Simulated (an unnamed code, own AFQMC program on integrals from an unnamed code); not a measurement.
**CH4GeN (doublet): quantum Monte Carlo beside coupled cluster at distance Ge1–H5 along a hydrogen transfer = 1.801 Å, cc-pVDZ**

How near does AFQMC come to the top of the ladder for CH4GeN (doublet)?

Method: cc-pVDZ, frozen cores; program: unnamed code, Gaussian basis, and an in-house AFQMC program on its integrals; all values are calculated.

Plan: PBE (unrestricted); CCSD(T) on UHF; r2SCAN (unrestricted); PBE0 (unrestricted); B3LYP (unrestricted); CCSDT(Q) on UHF; wB97M-V (unrestricted); B2PLYP (unrestricted); CCSD(T) on UHF; CCSD(T) on UHF; PBE (unrestricted); r2SCAN (unrestricted); PBE0 (unrestricted); B3LYP (unrestricted); wB97M-V (unrestricted); B2PLYP (unrestricted); Phaseless AFQMC, CISD trial on UHF.

## 1. What is computed

The geometry derives from fragments relaxed apart (PBE0/def2-TZVP) and kept rigid, so it is no stationary point. A hydrogen atom is moved between rigid fragments. No spin-orbit coupling is included. The filled d shell of Ge may be among the frozen orbitals whatever the setting's name suggests; the logs give the count.

7 atoms, charge 0, spin multiplicity 2.

Atoms are counted from 1 here; the program's logs count them from 0.

Bond lengths: Ge1–H2 1.534 Å, Ge1–H3 1.534 Å, Ge1–H4 1.534 Å, Ge1–H5 1.801 Å, H5–C7 1.196 Å, N6–C7 1.160 Å. Angles: H2–Ge1–H3 109.5°, H2–Ge1–H4 109.5°, H2–Ge1–H5 109.5°, H3–Ge1–H4 109.5°, H3–Ge1–H5 109.5°, H4–Ge1–H5 109.5°, Ge1–H5–C7 180.0°, H5–C7–N6 180.0°.

## 2. PBE (unrestricted)

Contents of in.yaml:

```yaml
crystal:
  periodic: [false, false, false]
  atoms:
    - {symbol: Ge, position_ang: [-0.920174, 0.000000, 0.000000]}
    - {symbol: H, position_ang: [-1.431624, 1.446599, 0.000000]}
    - {symbol: H, position_ang: [-1.431623, -0.723300, 1.252792]}
    - {symbol: H, position_ang: [-1.431624, -0.723299, -1.252792]}
    - {symbol: H, position_ang: [0.880826, 0.000000, 0.000000]}
    - {symbol: N, position_ang: [3.236910, 0.000000, 0.000000]}
    - {symbol: C, position_ang: [2.076826, 0.000000, 0.000000]}
basis:
  gaussian: {orbitals: cc-pVDZ}
magnetization: {spin_polarized: true, initial_magnetization: 1}
hamiltonian: {xc: {name: PBE}}
output: {orbitals: {seedname: orbitals}}
```

Started as:

```console
$ dft run in.yaml --threads 1 --pin off --events-out ev --progress --plain --max-ram 8192MiB --backend cpu
```

Log:

```text
Functional definition: PBE
  name "PBE"
  cite "Perdew, Burke & Ernzerhof, Phys. Rev. Lett. 77, 3865 (1996) doi:10.1103/PhysRevLett.77.3865"
  parent pbe
  parameter kappa = 0.804
  parameter beta = 0.06672455060314922
  exchange = pbe_x(kappa = kappa, mu = beta*pi^2/3)
  correlation = pbe_c(beta = beta)
985 factors; their error is unknown
mean field evaluation 1: about -59090.4023 eV, gradient 2.9e1 eV
mean field evaluation 2: about -59055.1171 eV, gradient 7.8e1 eV
mean field evaluation 4: about -59094.2330 eV, gradient 5.6e0 eV
mean field evaluation 8: about -59094.4768 eV, gradient 1.8e-1 eV
mean field evaluation 16: about -59094.4609 eV, gradient 3.5e-4 eV
mean field -59094.46085275 eV, -2171.6813806743 hartree, gradient 7.1e-5 eV, S^2 0.752353; 0 other end points of the search recorded, 0 dependent functions left out
reference -59094.46088471 eV, -2171.6813818488 hartree; 25, 24 occupied and 50, 51 virtual orbitals, 985 factors
Total energy: -59094.46088471 eV, -2171.6813818488 hartree
```

Wall time 2.2 s (1 thread of AMD EPYC 7R13 (Zen 3), shared host); peak memory 1.7 GiB.

From the report: ⟨S²⟩ of the determinant 0.752 (pure doublet: 0.75).

## 3. CCSD(T) on UHF

Edit in.yaml of step 2 so:

```diff
@@ -13,3 +13,2 @@
 magnetization: {spin_polarized: true, initial_magnetization: 1}
-hamiltonian: {xc: {name: PBE}}
-output: {orbitals: {seedname: orbitals}}
+correlation: {method: ccsd_t, electrons: outside_noble_gas, hamiltonian_folder: ham}
```

Started as:

```console
$ dft run in.yaml --threads 1 --pin off --events-out ev --progress --plain --max-ram 24576MiB --backend cuda --devices 0, --max-vram 18GiB
```

Log, shortened:

```text
Functional definition: HF
  name "HF"
  cite "Fock, Z. Phys. 61, 126 (1930) doi:10.1007/BF01340294"
  parent pbe
[...]
770 factors; integrals over basis functions are off by at most 9.3e-4 eV
[...]
mean field -59045.26781869 eV, -2169.8735700168 hartree, gradient 1.4e-6 eV, S^2 0.879960; 2 other end points of the search recorded, 0 dependent functions left out
16 core orbitals not correlated: weight in the atoms' cores, before any rotation towards them, 0.999 or more for the frozen orbitals, at most 0.000 for the correlated occupied ones
reference -59045.26781869 eV, -2169.8735700168 hartree; 9, 8 occupied and 50, 51 virtual orbitals, 770 factors
second order -10.22471858 eV of doubles, -0.00000000 eV of singles
cycle   1  -10.68513723 eV  change   -4.6e-1 eV  update   1.1e-1
[...]
cycle  11  -11.40673250 eV  change   -2.6e-6 eV  update   1.6e-5
perturbative correction -0.41839922 eV, -0.0153758879 hartree
Total energy: -59057.09295041 eV, -2170.3081355924 hartree
```

Run time: 4.1 s. Hardware: 1 × NVIDIA H100 80GB HBM3 with 1 thread of AMD EPYC 7R13 (Zen 3), shared host; peak host memory 1.7 GiB.

From the report: ⟨S²⟩ of the determinant 0.880 (pure doublet: 0.75); correlation -11.8251 eV; T1 0.032; largest double amplitude 0.07.

This run also writes the integrals to the folder ham.

## 4. r2SCAN (unrestricted)

Edit in.yaml of step 3 so:

```diff
@@ -13,2 +13,2 @@
 magnetization: {spin_polarized: true, initial_magnetization: 1}
-correlation: {method: ccsd_t, electrons: outside_noble_gas, hamiltonian_folder: ham}
+hamiltonian: {xc: {name: r2SCAN}}
```

Started as:

```console
$ dft run in.yaml --threads 1 --pin off --events-out ev --progress --plain --max-ram 8192MiB --backend cpu
```

Log:

```text
Functional definition: r2SCAN
  name "r2SCAN"
  cite "Furness, Kaplan, Ning, Perdew & Sun, J. Phys. Chem. Lett. 11, 8208 (2020) doi:10.1021/acs.jpclett.0c02405"
  cite "Furness, Kaplan, Ning, Perdew & Sun, J. Phys. Chem. Lett. 11, 9248 (2020) doi:10.1021/acs.jpclett.0c03077"
  parent r2scan
  parameter k0 = 0.174
  parameter k1 = 0.065
  parameter a1 = 4.9479
  exchange = r2scan_x(k0 = k0, k1 = k1, a1 = a1)
  correlation = r2scan_c
985 factors; their error is unknown
mean field evaluation 1: about -59101.2003 eV, gradient 2.6e1 eV
mean field evaluation 2: about -59073.8885 eV, gradient 7.1e1 eV
mean field evaluation 4: about -59104.4067 eV, gradient 4.1e0 eV
mean field evaluation 8: about -59104.5376 eV, gradient 1.5e-1 eV
mean field evaluation 16: about -59104.5219 eV, gradient 5.8e-4 eV
mean field -59104.52189521 eV, -2172.0511171652 hartree, gradient 4.8e-5 eV, S^2 0.756129; 0 other end points of the search recorded, 0 dependent functions left out
reference -59104.52190518 eV, -2172.0511175316 hartree; 25, 24 occupied and 50, 51 virtual orbitals, 985 factors
Total energy: -59104.52190518 eV, -2172.0511175316 hartree
```

Wall time 4.5 s (1 thread of AMD EPYC 7R13 (Zen 3), shared host); peak memory 1.7 GiB.

From the report: ⟨S²⟩ of the determinant 0.756 (pure doublet: 0.75).

## 5. PBE0 (unrestricted)

Edit in.yaml of step 4 so:

```diff
@@ -13,2 +13,3 @@
 magnetization: {spin_polarized: true, initial_magnetization: 1}
-hamiltonian: {xc: {name: r2SCAN}}
+hamiltonian: {xc: {name: PBE0}}
+output: {orbitals: {seedname: orbitals}}
```

Same command.

Log:

```text
Functional definition: PBE0
  name "PBE0"
  cite "Adamo & Barone, J. Chem. Phys. 110, 6158 (1999) doi:10.1063/1.478522"
  cite "Perdew, Burke & Ernzerhof, Phys. Rev. Lett. 77, 3865 (1996) doi:10.1103/PhysRevLett.77.3865"
  parent pbe
  parameter a = 0.25
  parameter kappa = 0.804
  parameter beta = 0.06672455060314922
  exchange = (1 - a)*pbe_x(kappa = kappa, mu = beta*pi^2/3) + a*exact_x
  correlation = pbe_c(beta = beta)
770 factors; integrals over basis functions are off by at most 9.3e-4 eV
mean field evaluation 1: about -59093.0817 eV, gradient 2.4e1 eV
mean field evaluation 2: about -59082.4415 eV, gradient 5.2e1 eV
mean field evaluation 4: about -59095.8615 eV, gradient 2.4e0 eV
mean field evaluation 8: about -59096.0134 eV, gradient 2.0e-1 eV
mean field evaluation 16: about -59096.0142 eV, gradient 4.1e-4 eV
mean field -59096.01415697 eV, -2171.7384635516 hartree, gradient 5.9e-5 eV, S^2 0.754751; 0 other end points of the search recorded, 0 dependent functions left out
reference -59096.01418092 eV, -2171.7384644316 hartree; 25, 24 occupied and 50, 51 virtual orbitals, 770 factors
Total energy: -59096.01418092 eV, -2171.7384644316 hartree
```

Wall time 3 s (1 thread of AMD EPYC 7R13 (Zen 3), shared host); peak memory 1.7 GiB.

From the report: ⟨S²⟩ of the determinant 0.755 (pure doublet: 0.75).

## 6. B3LYP (unrestricted)

Edit in.yaml of step 5 so:

```diff
@@ -13,3 +13,2 @@
 magnetization: {spin_polarized: true, initial_magnetization: 1}
-hamiltonian: {xc: {name: PBE0}}
-output: {orbitals: {seedname: orbitals}}
+hamiltonian: {xc: {name: B3LYP}}
```

Launched as before.

Log, shortened:

```text
Functional definition: B3LYP
  name "B3LYP"
  cite "Stephens, Devlin, Chabalowski & Frisch, J. Phys. Chem. 98, 11623 (1994) doi:10.1021/j100096a001"
  cite "Becke, Phys. Rev. A 38, 3098 (1988) doi:10.1103/PhysRevA.38.3098"
  cite "Lee, Yang & Parr, Phys. Rev. B 37, 785 (1988) doi:10.1103/PhysRevB.37.785"
  cite "Vosko, Wilk & Nusair, Can. J. Phys. 58, 1200 (1980) doi:10.1139/p80-159"
[...]
770 factors; integrals over basis functions are off by at most 9.3e-4 eV
[...]
mean field -59107.68909914 eV, -2172.1675097628 hartree, gradient 8.0e-5 eV, S^2 0.753402; 0 other end points of the search recorded, 0 dependent functions left out
reference -59107.68933032 eV, -2172.1675182585 hartree; 25, 24 occupied and 50, 51 virtual orbitals, 770 factors
Total energy: -59107.68933032 eV, -2172.1675182585 hartree
```

It took 2.9 s on 1 thread of AMD EPYC 7R13 (Zen 3), shared host; peak memory 1.7 GiB.

From the report: ⟨S²⟩ of the determinant 0.753 (pure doublet: 0.75).

## 7. CCSDT(Q) on UHF

Edit in.yaml of step 6 so:

```diff
@@ -13,2 +13,2 @@
 magnetization: {spin_polarized: true, initial_magnetization: 1}
-hamiltonian: {xc: {name: B3LYP}}
+correlation: {method: ccsdt_q, electrons: outside_noble_gas}
```

Started as:

```console
$ dft run in.yaml --threads 1 --pin off --events-out ev --progress --plain --max-ram 24576MiB --backend cuda --devices 0, --max-vram 18GiB
```

Log, shortened:

```text
Functional definition: HF
  name "HF"
  cite "Fock, Z. Phys. 61, 126 (1930) doi:10.1007/BF01340294"
  parent pbe
[...]
1425 factors; integrals over basis functions are off by at most 2.2e-7 eV
[...]
mean field -59045.26795455 eV, -2169.8735750097 hartree, gradient 1.4e-6 eV, S^2 0.879959; 2 other end points of the search recorded, 0 dependent functions left out
16 core orbitals not correlated: weight in the atoms' cores, before any rotation towards them, 0.999 or more for the frozen orbitals, at most 0.000 for the correlated occupied ones
reference -59045.26795455 eV, -2169.8735750097 hartree; 9, 8 occupied and 50, 51 virtual orbitals, 1425 factors
second order -10.22475674 eV of doubles, -0.00000000 eV of singles
cycle   1  -10.68514188 eV  change   -4.6e-1 eV  update   1.2e-1
[...]
cycle  18  -11.85810728 eV  change   -1.4e-6 eV  update   2.0e-6
perturbative correction -0.04502031 eV, -0.0016544659 hartree
Total energy: -59057.17108214 eV, -2170.3110068803 hartree
```

Run time: 18 s. Hardware: 1 × NVIDIA H100 80GB HBM3 with 1 thread of AMD EPYC 7R13 (Zen 3), shared host; peak host memory 1.7 GiB.

From the report: ⟨S²⟩ of the determinant 0.880 (pure doublet: 0.75); correlation -11.9031 eV; T1 0.034; largest double amplitude 0.07.

## 8. wB97M-V (unrestricted)

Edit in.yaml of step 7 so:

```diff
@@ -13,2 +13,3 @@
 magnetization: {spin_polarized: true, initial_magnetization: 1}
-correlation: {method: ccsdt_q, electrons: outside_noble_gas}
+hamiltonian: {xc: {name: wB97M-V}}
+output: {orbitals: {seedname: orbitals}}
```

Started as:

```console
$ dft run in.yaml --threads 1 --pin off --events-out ev --progress --plain --max-ram 8192MiB --backend cpu
```

Log, shortened:

```text
Functional definition: wB97M-V
  name "wB97M-V"
  cite "Mardirossian & Head-Gordon, J. Chem. Phys. 144, 214110 (2016) doi:10.1063/1.4952647"
  cite "Becke, J. Chem. Phys. 107, 8554 (1997) doi:10.1063/1.475007"
  cite "Vydrov & Van Voorhis, J. Chem. Phys. 133, 244103 (2010) doi:10.1063/1.3521275"
  # Of w^i u^j: cxij and so on, Table III.
[...]
  gx(w, u) = 1 - cx + cx01*u + cx10*w
  gss(w, u) = css00 + css04*u^4 + css10*w + css20*w^2 + css43*w^4*u^3
  gos(w, u) = cos00 + cos10*w + (cos20 + cos21*u)*w^2 + (cos60 + cos61*u)*w^6
[...]
      + integral(e_c_pw_mod_opposite_spin*gos(b97_w_opposite, b97_u_opposite)) + vv10(b, c)
770 factors; integrals over basis functions are off by at most 9.3e-4 eV
231 factors; integrals over basis functions are off by at most 7.7e-6 eV
[...]
mean field -59101.87086785 eV, -2171.9536937068 hartree, gradient 7.6e-5 eV, S^2 0.753319; 0 other end points of the search recorded, 0 dependent functions left out
reference -59101.87090513 eV, -2171.9536950767 hartree; 25, 24 occupied and 50, 51 virtual orbitals, 770 factors
Total energy: -59101.87090513 eV, -2171.9536950767 hartree
```

Wall time 10 s (1 thread of AMD EPYC 7R13 (Zen 3), shared host); peak memory 1.7 GiB.

From the report: ⟨S²⟩ of the determinant 0.753 (pure doublet: 0.75).

## 9. B2PLYP (unrestricted)

Edit in.yaml of step 8 so:

```diff
@@ -13,3 +13,3 @@
 magnetization: {spin_polarized: true, initial_magnetization: 1}
-hamiltonian: {xc: {name: wB97M-V}}
-output: {orbitals: {seedname: orbitals}}
+hamiltonian: {xc: {name: B2PLYP}}
+correlation: {electrons: outside_noble_gas}
```

The command is unchanged.

Log, shortened:

```text
Functional definition: B2PLYP
  name "B2PLYP"
  cite "Grimme, J. Chem. Phys. 124, 034108 (2006) doi:10.1063/1.2148954"
  cite "Becke, Phys. Rev. A 38, 3098 (1988) doi:10.1103/PhysRevA.38.3098"
  cite "Lee, Yang & Parr, Phys. Rev. B 37, 785 (1988) doi:10.1103/PhysRevB.37.785"
[...]
770 factors; integrals over basis functions are off by at most 9.3e-4 eV
[...]
mean field -59088.65646033 eV, -2171.4680731873 hartree, gradient 7.8e-6 eV, S^2 0.760837; 0 other end points of the search recorded, 0 dependent functions left out
16 core orbitals not correlated: weight in the atoms' cores, before any rotation towards them, 0.999 or more for the frozen orbitals, at most 0.001 for the correlated occupied ones
reference -59088.65660790 eV, -2171.4680786103 hartree; 9, 8 occupied and 50, 51 virtual orbitals, 770 factors
second order -13.35927494 eV of doubles, -0.00000000 eV of singles
Total energy: -59092.26361213 eV, -2171.6006335709 hartree
```

Run time: 3.5 s. Hardware: 1 thread of AMD EPYC 7R13 (Zen 3), shared host; peak memory 1.7 GiB.

From the report: ⟨S²⟩ of the determinant 0.761 (pure doublet: 0.75).

## 10. CCSD(T) on UHF

Edit in.yaml of step 9 so:

```diff
@@ -11,5 +11,4 @@
 basis:
-  gaussian: {orbitals: cc-pVDZ}
+  gaussian: {orbitals: def2-TZVPP}
 magnetization: {spin_polarized: true, initial_magnetization: 1}
-hamiltonian: {xc: {name: B2PLYP}}
-correlation: {electrons: outside_noble_gas}
+correlation: {method: ccsd_t, electrons: outside_noble_gas}
```

Started as:

```console
$ dft run in.yaml --threads 1 --pin off --events-out ev --progress --plain --max-ram 24576MiB --backend cuda --devices 0, --max-vram 18GiB
```

Log, shortened:

```text
Functional definition: HF
  name "HF"
  cite "Fock, Z. Phys. 61, 126 (1930) doi:10.1007/BF01340294"
  parent pbe
[...]
1015 factors; integrals over basis functions are off by at most 1.2e-3 eV
[...]
mean field -59046.96257436 eV, -2169.9358511390 hartree, gradient 1.8e-6 eV, S^2 0.883489; 3 other end points of the search recorded, 0 dependent functions left out
16 core orbitals not correlated: weight in the atoms' cores, before any rotation towards them, 1.000 or more for the frozen orbitals, at most 0.000 for the correlated occupied ones
reference -59046.96257436 eV, -2169.9358511390 hartree; 9, 8 occupied and 141, 142 virtual orbitals, 1015 factors
second order -12.47247732 eV of doubles, -0.00000000 eV of singles
cycle   1  -12.74713516 eV  change   -2.7e-1 eV  update   1.1e-1
[...]
cycle  11  -13.50689983 eV  change   -3.2e-6 eV  update   1.3e-5
perturbative correction -0.62379286 eV, -0.0229239646 hartree
Total energy: -59061.09326705 eV, -2170.4551445173 hartree
```

Run time: 10 s. Hardware: 1 × NVIDIA H100 80GB HBM3 with 1 thread of AMD EPYC 7R13 (Zen 3), shared host; peak host memory 1.7 GiB.

From the report: ⟨S²⟩ of the determinant 0.883 (pure doublet: 0.75); correlation -14.1307 eV; T1 0.033; largest double amplitude 0.03.

## 11. CCSD(T) on UHF

Edit in.yaml of step 10 so:

```diff
@@ -11,3 +11,3 @@
 basis:
-  gaussian: {orbitals: def2-TZVPP}
+  gaussian: {orbitals: "def2-QZVPP.json"}
 magnetization: {spin_polarized: true, initial_magnetization: 1}
```

Same command.

Log, shortened:

```text
Functional definition: HF
  name "HF"
  cite "Fock, Z. Phys. 61, 126 (1930) doi:10.1007/BF01340294"
  parent pbe
[...]
2013 factors; integrals over basis functions are off by at most 1.2e-3 eV
[...]
mean field -59048.21823857 eV, -2169.9819959477 hartree, gradient 2.3e-6 eV, S^2 0.883741; 3 other end points of the search recorded, 0 dependent functions left out
16 core orbitals not correlated: weight in the atoms' cores, before any rotation towards them, 1.000 or more for the frozen orbitals, at most 0.000 for the correlated occupied ones
reference -59048.21823857 eV, -2169.9819959477 hartree; 9, 8 occupied and 298, 299 virtual orbitals, 2013 factors
second order -13.28527361 eV of doubles, -0.00000000 eV of singles
cycle   1  -13.39130821 eV  change   -1.1e-1 eV  update   1.1e-1
[...]
cycle  11  -14.16484399 eV  change   -1.1e-6 eV  update   1.4e-5
perturbative correction -0.68258204 eV, -0.0250844272 hartree
Total energy: -59063.06566460 eV, -2170.5276287903 hartree
```

Run time: 21 s. Hardware: 1 × NVIDIA H100 80GB HBM3 with 1 thread of AMD EPYC 7R13 (Zen 3), shared host; peak host memory 1.7 GiB.

From the report: ⟨S²⟩ of the determinant 0.884 (pure doublet: 0.75); correlation -14.8474 eV; T1 0.033; largest double amplitude 0.03.

## 12. PBE (unrestricted)

Edit in.yaml of step 11 so:

```diff
@@ -11,4 +11,5 @@
 basis:
-  gaussian: {orbitals: "def2-QZVPP.json"}
+  gaussian: {orbitals: def2-TZVP}
 magnetization: {spin_polarized: true, initial_magnetization: 1}
-correlation: {method: ccsd_t, electrons: outside_noble_gas}
+hamiltonian: {xc: {name: PBE}}
+output: {orbitals: {seedname: orbitals}}
```

Launched as before.

Log:

```text
Functional definition: PBE
  name "PBE"
  cite "Perdew, Burke & Ernzerhof, Phys. Rev. Lett. 77, 3865 (1996) doi:10.1103/PhysRevLett.77.3865"
  parent pbe
  parameter kappa = 0.804
  parameter beta = 0.06672455060314922
  exchange = pbe_x(kappa = kappa, mu = beta*pi^2/3)
  correlation = pbe_c(beta = beta)
869 factors; their error is unknown
mean field evaluation 1: about -59090.3391 eV, gradient 3.9e1 eV
mean field evaluation 2: about -59045.3173 eV, gradient 9.1e1 eV
mean field evaluation 4: about -59095.8740 eV, gradient 7.6e0 eV
mean field evaluation 8: about -59096.2579 eV, gradient 1.3e-1 eV
mean field evaluation 16: about -59096.2406 eV, gradient 8.9e-4 eV
mean field -59096.24063324 eV, -2171.7467864010 hartree, gradient 6.1e-5 eV, S^2 0.752776; 0 other end points of the search recorded, 0 dependent functions left out
reference -59096.24067101 eV, -2171.7467877888 hartree; 25, 24 occupied and 109, 110 virtual orbitals, 869 factors
Total energy: -59096.24067101 eV, -2171.7467877888 hartree
```

Run time: 7.5 s. Hardware: 1 × NVIDIA H100 80GB HBM3 with 1 thread of AMD EPYC 7R13 (Zen 3), shared host; peak host memory 1.7 GiB.

From the report: ⟨S²⟩ of the determinant 0.753 (pure doublet: 0.75).

## 13. r2SCAN (unrestricted)

Edit in.yaml of step 12 so:

```diff
@@ -13,3 +13,2 @@
 magnetization: {spin_polarized: true, initial_magnetization: 1}
-hamiltonian: {xc: {name: PBE}}
-output: {orbitals: {seedname: orbitals}}
+hamiltonian: {xc: {name: r2SCAN}}
```

The command is unchanged.

Log:

```text
Functional definition: r2SCAN
  name "r2SCAN"
  cite "Furness, Kaplan, Ning, Perdew & Sun, J. Phys. Chem. Lett. 11, 8208 (2020) doi:10.1021/acs.jpclett.0c02405"
  cite "Furness, Kaplan, Ning, Perdew & Sun, J. Phys. Chem. Lett. 11, 9248 (2020) doi:10.1021/acs.jpclett.0c03077"
  parent r2scan
  parameter k0 = 0.174
  parameter k1 = 0.065
  parameter a1 = 4.9479
  exchange = r2scan_x(k0 = k0, k1 = k1, a1 = a1)
  correlation = r2scan_c
869 factors; their error is unknown
mean field evaluation 1: about -59101.5200 eV, gradient 3.5e1 eV
mean field evaluation 2: about -59066.7601 eV, gradient 8.1e1 eV
mean field evaluation 4: about -59106.0547 eV, gradient 6.2e0 eV
mean field evaluation 8: about -59106.2922 eV, gradient 1.3e-1 eV
mean field evaluation 16: about -59106.2824 eV, gradient 3.3e-3 eV
mean field -59106.28237755 eV, -2172.1158136979 hartree, gradient 5.8e-5 eV, S^2 0.757058; 0 other end points of the search recorded, 0 dependent functions left out
reference -59106.28238995 eV, -2172.1158141535 hartree; 25, 24 occupied and 109, 110 virtual orbitals, 869 factors
Total energy: -59106.28238995 eV, -2172.1158141535 hartree
```

Wall time 7.5 s (1 × NVIDIA H100 80GB HBM3 with 1 thread of AMD EPYC 7R13 (Zen 3), shared host); peak host memory 1.7 GiB.

From the report: ⟨S²⟩ of the determinant 0.757 (pure doublet: 0.75).

## 14. PBE0 (unrestricted)

Edit in.yaml of step 13 so:

```diff
@@ -13,2 +13,3 @@
 magnetization: {spin_polarized: true, initial_magnetization: 1}
-hamiltonian: {xc: {name: r2SCAN}}
+hamiltonian: {xc: {name: PBE0}}
+output: {orbitals: {seedname: orbitals}}
```

Same command.

Log:

```text
Functional definition: PBE0
  name "PBE0"
  cite "Adamo & Barone, J. Chem. Phys. 110, 6158 (1999) doi:10.1063/1.478522"
  cite "Perdew, Burke & Ernzerhof, Phys. Rev. Lett. 77, 3865 (1996) doi:10.1103/PhysRevLett.77.3865"
  parent pbe
  parameter a = 0.25
  parameter kappa = 0.804
  parameter beta = 0.06672455060314922
  exchange = (1 - a)*pbe_x(kappa = kappa, mu = beta*pi^2/3) + a*exact_x
  correlation = pbe_c(beta = beta)
912 factors; their error is unknown
mean field evaluation 1: about -59093.4398 eV, gradient 3.2e1 eV
mean field evaluation 2: about -59077.1662 eV, gradient 6.4e1 eV
mean field evaluation 4: about -59097.3134 eV, gradient 4.2e0 eV
mean field evaluation 8: about -59097.3929 eV, gradient 1.4e-1 eV
mean field evaluation 16: about -59097.6733 eV, gradient 3.4e-4 eV
mean field -59097.67333104 eV, -2171.7994370739 hartree, gradient 3.1e-5 eV, S^2 0.755284; 0 other end points of the search recorded, 0 dependent functions left out
reference -59097.67335952 eV, -2171.7994381207 hartree; 25, 24 occupied and 109, 110 virtual orbitals, 912 factors
Total energy: -59097.67335952 eV, -2171.7994381207 hartree
```

It took 6 s on 1 × NVIDIA H100 80GB HBM3 with 1 thread of AMD EPYC 7R13 (Zen 3), shared host; peak host memory 1.7 GiB.

From the report: ⟨S²⟩ of the determinant 0.755 (pure doublet: 0.75).

(Continued in part 2 of 2.)
